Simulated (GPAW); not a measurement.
A run of GPAW 26.7.0:

File run.py:

```python
from ase import Atoms
from ase.eos import EquationOfState
from ase.io import Trajectory
from ase.units import GPa
from gpaw import GPAW, PW

atoms = Atoms(['Mo', 'Co'],
              cell=[[2.6949279053, 0.0, 0.0],
                    [-1.3474639526, 2.3338760273, 0.0],
                    [0.0, 0.0, 4.183618]],
              scaled_positions=[[0.3333333333, 0.6666666667, 0.0],
                                [0.6666666667, 0.3333333333, 0.5]],
              pbc=True)
atoms.set_initial_magnetic_moments([1.0, 2.0])

traj = Trajectory('eos.traj', 'w')
volumes, energies = [], []
for x in [0.94, 0.96, 0.98, 1.0, 1.02, 1.04, 1.06]:
    a = atoms.copy()
    a.set_cell(atoms.cell * x**(1 / 3), scale_atoms=True)
    calc = GPAW(mode=PW(600),
                xc='LDA',
                kpts={'size': (7, 7, 4), 'gamma': True},
                occupations={'name': 'fermi-dirac', 'width': 0.05},
                nbands=24,
                convergence={'density': 1e-05, 'energy': 1e-05},
                maxiter=150,
                txt=f'eos-{x:.2f}.txt')
    a.calc = calc
    energies.append(a.get_potential_energy(force_consistent=True))
    volumes.append(a.get_volume())
    p = -a.get_stress()[:3].mean() / GPa
    calc.write(f'eos-{x:.2f}.gpw')
    traj.write(a)
    print(f'{x:.2f} {volumes[-1]:10.4f} A^3 {energies[-1]:14.6f} eV {p:9.3f} GPa', flush=True)

v0, e0, B = EquationOfState(volumes, energies, eos='birchmurnaghan').fit()
print(f'V0 = {v0:.4f} A^3, E0 = {e0:.6f} eV, B0 = {B / GPa:.2f} GPa')
```

Potentials or basis: the program's PAW data sets (release 1.2.1) made for this functional, pw.

Launch:

```bash
$ OMP_NUM_THREADS=1 python run.py
```

Hardware: 1 thread of Arm Neoverse V2 (shared host).

Q: How long does it take, and how much memory?

A: Run time: 2.8 min on 1 thread of Arm Neoverse V2, on a shared host, peak memory 0.21 GiB. Counts: scf iterations 113, plane waves 836, bands 24, k points 24.
